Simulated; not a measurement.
# Co2Si: lattice vibrations and screening, part 3 of 3

Aim: for Co2Si, find the equilibrium cell, tighten the relaxation for response calculations and get the zone-centre modes.

DFT PBE, scalar-relativistic, plane waves, PAW. Earlier steps stand in the parts before.

### 5 Linear response at Γ

Input file input.yaml:

```yaml
crystal:
  lattice:
    - [4.8851354644, 0.0, 0.0]
    - [0.0, 3.7104474963, 0.0]
    - [0.0, 0.0, 7.0443110284]
  atoms:
    - { symbol: Co, position: [0.96335195, 0.75, 0.2174101433], spin: 0.47 }
    - { symbol: Co, position: [0.03664805, 0.25, 0.7825898567], spin: 0.47 }
    - { symbol: Co, position: [0.53664805, 0.25, 0.7174101433], spin: 0.47 }
    - { symbol: Co, position: [0.46335195, 0.75, 0.2825898567], spin: 0.47 }
    - { symbol: Co, position: [0.8268862583, 0.75, 0.5644563927], spin: 0.28 }
    - { symbol: Co, position: [0.1731137417, 0.25, 0.4355436073], spin: 0.28 }
    - { symbol: Co, position: [0.6731137417, 0.25, 0.0644563927], spin: 0.28 }
    - { symbol: Co, position: [0.3268862583, 0.75, 0.9355436073], spin: 0.28 }
    - { symbol: Si, position: [0.2974384512, 0.75, 0.6059393876] }
    - { symbol: Si, position: [0.7025615488, 0.25, 0.3940606124] }
    - { symbol: Si, position: [0.2025615488, 0.25, 0.1059393876] }
    - { symbol: Si, position: [0.7974384512, 0.75, 0.8940606124] }
basis:
  ecutwfc: 420
kpoints:
  mp_grid: { grid: [8, 10, 6] }
hamiltonian:
  xc: pbe
scf:
  occupations: { method: gaussian, width: 0.2 }
output:
  eigenvalues: true
  populations: true
magnetization:
  spin_polarized: true
phonons:
  method: dfpt
  eigenvectors: true
```

Run with:

```
$ dft run input.yaml --threads 8 --pin off --max-ram 22528MiB --backend cpu --events-out ev --progress --plain --runs-dir out
```

What it wrote:

```text
Warning: RAYON_NUM_THREADS=8 ignored (pool sized by the plan → 8); use --threads N
zone centre: on kpoints.mp_grid the ground state, and the responses unless they are solved on pairs of k-points, stand on 156 of the mesh's 480 k-points, reduced under 2 symmetry operations, with k and −k counted as one. Each operation leaves every solved displacement unchanged or reverses it
Engine: dft, x86_64-unknown-linux-gnu
Pseudopotentials: kind: paw
Pseudopotential: Co, paw, valence charge 17, recommended cutoff 420 eV (normal), Co.paw
Pseudopotential: Si, paw, valence charge 4, recommended cutoff 420 eV (normal), Si.paw
Functional definition: PBE
  parameter kappa = 0.804
  parameter beta = 0.06672455060314922
  exchange = pbe_x(kappa = kappa, mu = beta*pi^2/3)
  correlation = pbe_c(beta = beta)
Crystal: 12 atoms, lattice volume = 127.685 Å³
Basis set: ecut = 420 eV, 2491 PW (Γ), exchange–correlation on 72×60×96 points (8 copies of the dense FFT grid, shifted against one another)
Bands: 93, of which v1, the nominal top of the filled ones, is band 76 counted from 1 (75 counted from 0)
Symmetry: 8 space group operations
Space group: Pnma (ITA 62), of the structure as read, at distance tolerance 5.0e-5 Å
Magnetic group: BNS 62.441 (UNI 539), of the structure as read, at distance tolerance 5.0e-5 Å
k-points: 120 of 480
Non-local potential: Co, projectors of the file, l = 0: 3, l = 1: 2, l = 2: 3, l = 3: 1
Non-local potential: Si, projectors of the file, l = 0: 2, l = 1: 2, l = 2: 2
PAW form: soft (Blöchl's): semilocal exchange-correlation on the pseudo side does not see the compensation charge
PAW one-centre angular grid: Co, 590 points (default); XC on 64 Gauss nodes
PAW one-centre angular grid: Si, 110 points (default); XC on 64 Gauss nodes
Initial density: superposition of atomic densities (chi_scale 0.1, normalization cell)
Starting moments: Σ|m| = 3 μB on 8 of 12 sites
Initial wavefunctions: pseudopotential atomic-orbital guess
Functional: x = pbe(κ = 0.804, μ = 0.2195149727645171), c = pbe(β = 0.06672455060314922)
SCF 1 converged in 16 iterations: F = -43557.898976 eV  dr2 = 1.92e-8
a single point of the input's cell can leave the moments in the input for a lower state (scf.lower_state_search): this run first made a single point of its cell. This run's own SCFs start from the density of the state that the single point found, with the moments in the input. The single point stayed on the moments in the input.
k-points: 156 of 480 (irreducible under 2 space group operations, time reversal used)
Initial density: read from a saved state, or passed on in memory by an earlier SCF of this step, an earlier step, the calling program or the single point that the run made first
Stability of the state it starts from, as read at its close in the collinear treatment: not read negative (Ritz values of 1 − χ₀K, real part plus size of imaginary part, from 0.33 to 0.34, by its mixing steps under the symmetry group of the SCF that read it); its run was given moments
Starting moments: Σ|m| = 3 μB on 8 of 12 sites; this step starts from the density that it was given
iter 1 solved again at ethr=8.37e-8 eV; its pass at ethr=3.10e-3 eV (dr2=1.27e-4 eV) is discarded
SCF iter   1: F=—  HF=-43557.898967 eV  |F-HF|=—  |Δ(HF+E_count)|=         —  Δρ=5.73e-7 (↑5.31e-7 ↓5.73e-7)  dr2=8.06e-10  dr2_m=9.88e-11  M=2.426 μB ∫|m|=3.007 μB  β_m=0.65  ethr=8.37e-8  ⟨swp⟩=3.7  Hψ=180542  notcnv=0
eigensolver tolerance schedule: the retry pair's looser diagonalisation over-reported the residual by 157845.66 of it (diagonalisation noise at an unbounded share of the residual, at the tolerance the schedule requests for it); recorded, not acted on — ethr = c·dr2/N_el stays at c = 1.0e-1
preconditioner: auto → Kerker (q_TF=auto, 2.090 Å⁻¹)  [metal: Δε(μ)=0.002 eV  Ē_g=6.330 eV  σ=0.200 eV  W_gap=0.00  n_scr=16 (ndim 8)  ℏωp=30.8 eV  f_vac=0.000  D(μ)=11.09/eV (n_scr^D=134)]
spin=Collinear: Kerker preconditioning applied to the charge; magnetization (m = ρ↑ − ρ↓) channel mixes plain (no charge-response kernel on spin).
SCF iter   2: F=—  HF=-43557.898976 eV  |F-HF|=—  |Δ(HF+E_count)|=   8.96e-6  Δρ=5.45e-7 (↑5.45e-7 ↓3.83e-7)  dr2=4.42e-10  dr2_m=1.49e-11  M=2.426 μB ∫|m|=3.007 μB  β_m=0.36  ethr=1.00e-12  ⟨swp⟩=4.0  Hψ=84668  notcnv=0
SCF iter   3: F=—  HF=-43557.898976 eV  |F-HF|=—  |Δ(HF+E_count)|=  1.75e-10  Δρ=2.20e-7 (↑2.20e-7 ↓1.88e-7)  dr2=6.97e-11  dr2_m=2.64e-11  M=2.426 μB ∫|m|=3.007 μB  β_m=0.68  ethr=1.00e-12  ⟨swp⟩=2.0  Hψ=36109  notcnv=0
SCF iter   4: F=—  HF=-43557.898976 eV  |F-HF|=—  |Δ(HF+E_count)|=  2.18e-11  Δρ=1.35e-7 (↑1.06e-7 ↓1.35e-7)  dr2=1.87e-11  dr2_m=1.08e-11  M=2.426 μB ∫|m|=3.007 μB  β_m=0.84  ethr=1.00e-12  ⟨swp⟩=1.0  Hψ=29016  notcnv=0
SCF iter   5: F=—  HF=-43557.898976 eV  |F-HF|=—  |Δ(HF+E_count)|=  7.28e-12  Δρ=1.74e-7 (↑1.74e-7 ↓3.97e-8)  dr2=2.44e-11  dr2_m=6.52e-12  M=2.426 μB ∫|m|=3.007 μB  β_m=0.66  ethr=1.00e-12  ⟨swp⟩=1.0  Hψ=29016  notcnv=0
SCF iter   6: F=—  HF=-43557.898976 eV  |F-HF|=—  |Δ(HF+E_count)|=    0.00e0  Δρ=4.83e-8 (↑3.28e-8 ↓4.83e-8)  dr2=4.36e-12  dr2_m=9.58e-13  M=2.426 μB ∫|m|=3.007 μB  β_m=0.83  ethr=1.00e-12  ⟨swp⟩=1.0  Hψ=29016  notcnv=0
SCF iter   7: F=—  HF=-43557.898976 eV  |F-HF|=—  |Δ(HF+E_count)|=  7.28e-12  Δρ=4.97e-8 (↑4.97e-8 ↓2.62e-8)  dr2=3.05e-12  dr2_m=3.30e-13  M=2.426 μB ∫|m|=3.007 μB  β_m=0.92  ethr=1.00e-12  ⟨swp⟩=1.0  Hψ=29016  notcnv=0
SCF iter   8: F=—  HF=-43557.898976 eV  |F-HF|=—  |Δ(HF+E_count)|=  1.46e-11  Δρ=2.15e-8 (↑2.15e-8 ↓1.74e-8)  dr2=6.65e-13  dr2_m=1.34e-13  M=2.426 μB ∫|m|=3.007 μB  β_m=0.96  ethr=1.00e-12  ⟨swp⟩=1.0  Hψ=29016  notcnv=0
SCF iter   9: F=-43557.898976 eV  HF=-43557.898976 eV  |F-HF|=0.00e0  |Δ(HF+E_count)|=  1.46e-11  Δρ=4.51e-8 (↑3.62e-8 ↓4.51e-8)  dr2=7.35e-12  dr2_m=2.72e-14  M=2.426 μB ∫|m|=3.007 μB  ethr=1.00e-12  ⟨swp⟩=3.0  Hψ=92015  notcnv=0
SCF 2 converged in 9 iterations: F = -43557.898976 eV  dr2 = 7.35e-12
DFPT response loops at Γ: preconditioner auto → Kerker (q_TF=auto, 2.809 Å⁻¹) (partly filled bands, converged f_vac=0.000); β = 1.00, the filter's whole step (`scf.mixing.beta` (0.30) is not read by the response loops under this deck's `scf.mixing.preconditioner`; to damp them name `kerker` or `kerker_dos`, under which they read `scf.mixing.beta`, and type it under 1.00, their step now; both keys bind the ground state too); Broyden in place of MSR1
SCF converged after 9 iterations
Magnetization: 2.4264 μB (77.2132 up, 74.7868 down)
Absolute magnetization: 3.0081 μB (∫|ρ↑−ρ↓|, with the PAW one-centre terms)
Spin contamination: 0.0495 ħ² per cell (⟨S²⟩ above its minimum at these occupations)
Per-site moments (μB) at R_I (Å): [(0.4229312689800665, 0.9606918233165731), (0.42293126898006617, 0.9606918233165731), (0.42293126898006617, 0.9606918233165733), (0.4229312689800662, 0.9606918233165731), (0.2511461405601192, 0.9452904338426218), (0.25114614056011964, 0.9452904338426216), (0.25114614056011986, 0.9452904338426216), (0.25114614056011964, 0.9452904338426218), (-0.020487943757716343, 0.9452904338426216), (-0.020487943757716266, 0.9452904338426218), (-0.020487943757716065, 0.9452904338426218), (-0.020487943757716502, 0.9452904338426216)]
Free energy (F): -43557.898976 eV
Harris-Foulkes:  -43557.898976 eV  (|F-HF|=0.00e0)
Internal energy: -43557.677209 eV  (E = F + TS)
E sigma→0 (E₀):  -43557.788093 eV
Entropy (-TS):   -0.221767 eV (-18.481 meV/atom)
Fermi energy:    17.556292 eV
--- Per-component energies (eV) ---
  E_band       = -1900.815214
  E_kinetic    = 3833.120284
  E_local      = -26124.530508  (includes V_loc(G=0)·N_el)
  E_nonlocal   = 3743.483514
  E_hartree    = 11217.747418
  E_xc         = -1507.387230
  E_vxc        = -1848.607563  (∫ρ·V_xc dr)
  E_paw        = -14182.829089  (= ΣΔE_a)
  E_vpaw       = -3939.776583  (= ΣTr[D̂ρ^β])
  E_aug_tail   = 0.000803  (compensation charges beyond the density's cutoff)
  E_ewald      = -20537.282402
  E_smearing   = -0.221767  (= −TS)
  E_closure    = -0.000000  (closes the sum)
  Σ components = -43557.898976   (vs F -43557.898976, Δ=0.00e0)
--- Band table (eV; the first three rows and the last of 312) ---
  k-point 0 ↑: bands = ["-77.4598", "-77.4579", "-77.4388", "-77.4387", "-77.3202", "-77.3183", "-77.3126", "-77.3126", "-40.9419", "-40.9332", "-40.7768", "-40.7753", "-40.7464", "-40.7401", "-40.7255", "-40.7148", "-40.7085", "-40.7039", "-40.6917", "-40.6915", "-40.6508", "-40.6378", "-40.6352", "-40.6351", "-40.6255", "-40.6239", "-40.6010", "-40.5938", "-40.5927", "-40.5863", "-40.5831", "-40.5705", "5.1967", "7.6522", "7.9699", "9.8564", "11.3973", "11.6343", "12.5491", "12.6916", "13.0081", "13.3408", "13.4173", "13.5687", "13.8077", "13.9141", "14.0215", "14.0804", "14.2732", "14.4761", "14.5941", "14.6953", "14.8990", "14.9025", "15.2299", "15.3464", "15.7089", "15.7282", "15.8167", "15.8989", "16.0028", "16.0417", "16.2097", "16.3347", "16.3927", "16.4252", "16.4375", "16.5965", "16.6899", "16.7079", "16.7614", "17.0529", "17.0578", "17.0698", "17.2042", "17.3029", "17.3982", "17.4399", "17.8499", "18.2437", "19.0802", "19.4547", "19.9351", "20.9127", "20.9289", "21.3797", "21.6453", "21.7824", "22.7592", "23.1196", "23.4475", "23.9196", "24.4416"]
  k-point 1 ↑: bands = ["-77.4596", "-77.4580", "-77.4388", "-77.4388", "-77.3200", "-77.3184", "-77.3127", "-77.3126", "-40.9413", "-40.9338", "-40.7768", "-40.7754", "-40.7448", "-40.7392", "-40.7266", "-40.7161", "-40.7133", "-40.6992", "-40.6917", "-40.6915", "-40.6502", "-40.6437", "-40.6359", "-40.6266", "-40.6264", "-40.6223", "-40.6020", "-40.5978", "-40.5924", "-40.5841", "-40.5832", "-40.5710", "5.2784", "7.0801", "8.5450", "9.8459", "11.3957", "11.7571", "12.2959", "12.7340", "13.0447", "13.2674", "13.4261", "13.6921", "13.7034", "13.9508", "13.9870", "14.0834", "14.2686", "14.4578", "14.5582", "14.6060", "14.8909", "15.0721", "15.1638", "15.2692", "15.6273", "15.7627", "15.8875", "15.9530", "15.9823", "16.0493", "16.3278", "16.3703", "16.3800", "16.3848", "16.5370", "16.5832", "16.6696", "16.7536", "16.7690", "16.9841", "17.0806", "17.1321", "17.2327", "17.2553", "17.3953", "17.6274", "17.7618", "18.1997", "19.0456", "19.2096", "19.6495", "20.2333", "21.5871", "21.6066", "21.9125", "22.0070", "22.7073", "23.1141", "23.2994", "24.1292", "24.4731"]
  k-point 2 ↑: bands = ["-77.4593", "-77.4584", "-77.4388", "-77.4388", "-77.3197", "-77.3188", "-77.3126", "-77.3126", "-40.9398", "-40.9354", "-40.7766", "-40.7759", "-40.7406", "-40.7368", "-40.7296", "-40.7257", "-40.7090", "-40.6986", "-40.6917", "-40.6915", "-40.6487", "-40.6464", "-40.6359", "-40.6296", "-40.6179", "-40.6171", "-40.6050", "-40.6046", "-40.5914", "-40.5865", "-40.5788", "-40.5726", "5.5206", "6.4446", "9.1588", "9.7831", "11.4514", "11.9248", "12.0551", "12.6486", "13.1455", "13.1506", "13.3966", "13.5108", "13.7978", "13.8919", "14.0547", "14.1741", "14.2661", "14.4059", "14.4419", "14.4892", "14.8922", "15.0410", "15.1926", "15.2044", "15.7266", "15.7840", "15.8942", "15.9910", "16.1527", "16.1535", "16.2835", "16.3291", "16.3459", "16.4722", "16.5627", "16.5996", "16.6707", "16.8145", "16.8582", "16.9503", "17.0784", "17.1868", "17.2460", "17.3753", "17.4504", "17.5453", "18.0324", "18.0898", "18.2632", "19.3983", "19.4800", "19.6767", "21.4443", "21.5313", "22.6280", "22.6408", "22.7566", "23.0816", "23.3278", "24.6282", "24.7165"]
  k-point 155 ↓: bands = ["-77.0081", "-77.0081", "-77.0081", "-77.0081", "-76.9366", "-76.9366", "-76.9366", "-76.9366", "-40.3882", "-40.3882", "-40.3882", "-40.3882", "-40.3499", "-40.3499", "-40.3499", "-40.3499", "-40.3179", "-40.3179", "-40.3179", "-40.3179", "-40.2756", "-40.2756", "-40.2756", "-40.2756", "-40.2301", "-40.2301", "-40.2301", "-40.2301", "-40.1637", "-40.1637", "-40.1637", "-40.1637", "8.7023", "8.7023", "8.7023", "8.7023", "10.8357", "10.8357", "10.8357", "10.8357", "13.6331", "13.6331", "13.6331", "13.6331", "14.0548", "14.0548", "14.0548", "14.0548", "14.8909", "14.8909", "14.8909", "14.8909", "15.4110", "15.4110", "15.4110", "15.4110", "15.7709", "15.7709", "15.7709", "15.7709", "16.3173", "16.3173", "16.3173", "16.3173", "16.5368", "16.5368", "16.5368", "16.5368", "16.7469", "16.7469", "16.7469", "16.7469", "17.1634", "17.1634", "17.1634", "17.1634", "18.1191", "18.1191", "18.1191", "18.1191", "19.2496", "19.2496", "19.2496", "19.2496", "21.2852", "21.2852", "21.2852", "21.2852", "24.2601", "24.2601", "24.2601", "24.2601", "25.4815"]
--- Phonons (Γ-DFPT): 9 representative perturbations + reference, on 156 of 480 k-points (Σ response iterations 33) ---
  k mesh reduced under 2 symmetry operations, with k and −k counted as one. Each operation leaves every solved displacement unchanged or reverses it
  ASR residual: 5.109e-5 → 0.000e0 eV/Å²; symmetrization residual: 2.198e-6 eV/Å²
  ASR residual per site (eV/Å²): 5.11e-5 5.11e-5 5.11e-5 5.11e-5 3.79e-5 3.79e-5 3.79e-5 3.79e-5 2.14e-5 2.14e-5 2.14e-5 2.14e-5
  Γ frequencies (cm⁻¹): 0.00 0.00 0.00 142.70 143.28 146.63 162.56 170.99 173.98 193.34 193.61 193.71 196.81 198.88 210.61 219.82 221.99 230.27 232.52 233.74 245.57 256.14 277.53 281.50 283.06 295.91 318.17 324.68 371.13 373.14 379.35 380.43 395.82 396.95 406.86 410.26
  non-analytic LO–TO correction: not included (Born effective charges unavailable; polar crystals: no LO–TO splitting at Γ)
--- Löwdin populations: 12 sites ---
  site symbol       q [e]    m [muB]
     0     Co     16.6179     0.4262
     1     Co     16.6179     0.4262
     2     Co     16.6179     0.4262
     3     Co     16.6179     0.4262
     4     Co     16.6429     0.2500
     5     Co     16.6429     0.2500
     6     Co     16.6429     0.2500
     7     Co     16.6429     0.2500
     8     Si      4.3000    -0.0461
     9     Si      4.3000    -0.0461
    10     Si      4.3000    -0.0461
    11     Si      4.3000    -0.0461
  spilling = 0.011557 (of n_electrons = 152.000000)
```

Run time: 8.8 min. Hardware: 8 threads of an x86-64 CPU, shared host; peak memory 9 GiB.

Optical levels at the zone centre, without the three acoustic modes (i: imaginary):

| cm⁻¹ | meV | modes |
| --- | --- | --- |
| 143 | 17.7 | 1 |
| 143 | 17.8 | 1 |
| 147 | 18.2 | 1 |
| 163 | 20.2 | 1 |
| 171 | 21.2 | 1 |
| 174 | 21.6 | 1 |
| 193 | 24.0 | 1 |
| 194 | 24.0 | 1 |
| 194 | 24.0 | 1 |
| 197 | 24.4 | 1 |
| 199 | 24.7 | 1 |
| 211 | 26.1 | 1 |
| 220 | 27.3 | 1 |
| 222 | 27.5 | 1 |
| 230 | 28.5 | 1 |
| 233 | 28.8 | 1 |
| 234 | 29.0 | 1 |
| 246 | 30.4 | 1 |
| 256 | 31.8 | 1 |
| 278 | 34.4 | 1 |
| 282 | 34.9 | 1 |
| 283 | 35.1 | 1 |
| 296 | 36.7 | 1 |
| 318 | 39.4 | 1 |
| 325 | 40.3 | 1 |
| 371 | 46.0 | 1 |
| 373 | 46.3 | 1 |
| 379 | 47.0 | 1 |
| 380 | 47.2 | 1 |
| 396 | 49.1 | 1 |
| 397 | 49.2 | 1 |
| 407 | 50.4 | 1 |
| 410 | 50.9 | 1 |

Displacements in the lowest optical mode (143 cm⁻¹), eigenvector over the root of the mass, scaled so that the longest move is 1.

| atom | x | y | z |
| --- | --- | --- | --- |
| Co1 | 0.99 | 0.00 | 0.12 |
| Co2 | -0.99 | 0.00 | -0.12 |
| Co3 | -0.99 | 0.00 | 0.12 |
| Co4 | 0.99 | 0.00 | -0.12 |
| Co5 | -0.55 | 0.00 | 0.06 |
| Co6 | 0.55 | 0.00 | -0.06 |
| Co7 | 0.55 | 0.00 | 0.06 |
| Co8 | -0.55 | 0.00 | -0.06 |
| Si9 | -0.52 | 0.00 | -0.14 |
| Si10 | 0.52 | 0.00 | 0.14 |
| Si11 | 0.52 | 0.00 | -0.14 |
| Si12 | -0.52 | 0.00 | 0.14 |

Displacements in the highest mode (410 cm⁻¹), eigenvector over the root of the mass, scaled so that the longest move is 1.

| atom | x | y | z |
| --- | --- | --- | --- |
| Co1 | 0.00 | -0.29 | 0.00 |
| Co2 | 0.00 | 0.29 | 0.00 |
| Co3 | 0.00 | 0.29 | 0.00 |
| Co4 | 0.00 | -0.29 | 0.00 |
| Co5 | 0.00 | -0.35 | 0.00 |
| Co6 | 0.00 | 0.35 | 0.00 |
| Co7 | 0.00 | 0.35 | 0.00 |
| Co8 | 0.00 | -0.35 | 0.00 |
| Si9 | 0.00 | -1.00 | 0.00 |
| Si10 | 0.00 | 1.00 | 0.00 |
| Si11 | 0.00 | 1.00 | 0.00 |
| Si12 | 0.00 | -1.00 | 0.00 |

### 6 Results

What follows sums up all 3 parts. Changes of volume or cell count from the first structure of part 1.

| quantity | value |
| --- | --- |
| relaxed cell | a = 4.885 Å, b = 3.710 Å, c = 7.044 Å, α = 90.00°, β = 90.00°, γ = 90.00° |
| space group (0.01 Å) | Pnma (No. 62) |
| volume | 10.64 Å³/atom |
| formation energy (elements from runs with the same settings, not shown) | -0.44 eV/atom |
| total moment | 2.43 μB/cell |
| optical modes at Γ | 143 to 410 cm⁻¹ |

**Reading.** Relaxation lowered the volume by 2.3 %. The start is a reported cell, which holds thermal expansion that this zero-temperature run lacks. No zone-centre mode is imaginary. That tests stability at Γ alone. For a metal these values are sensitive to the k mesh.
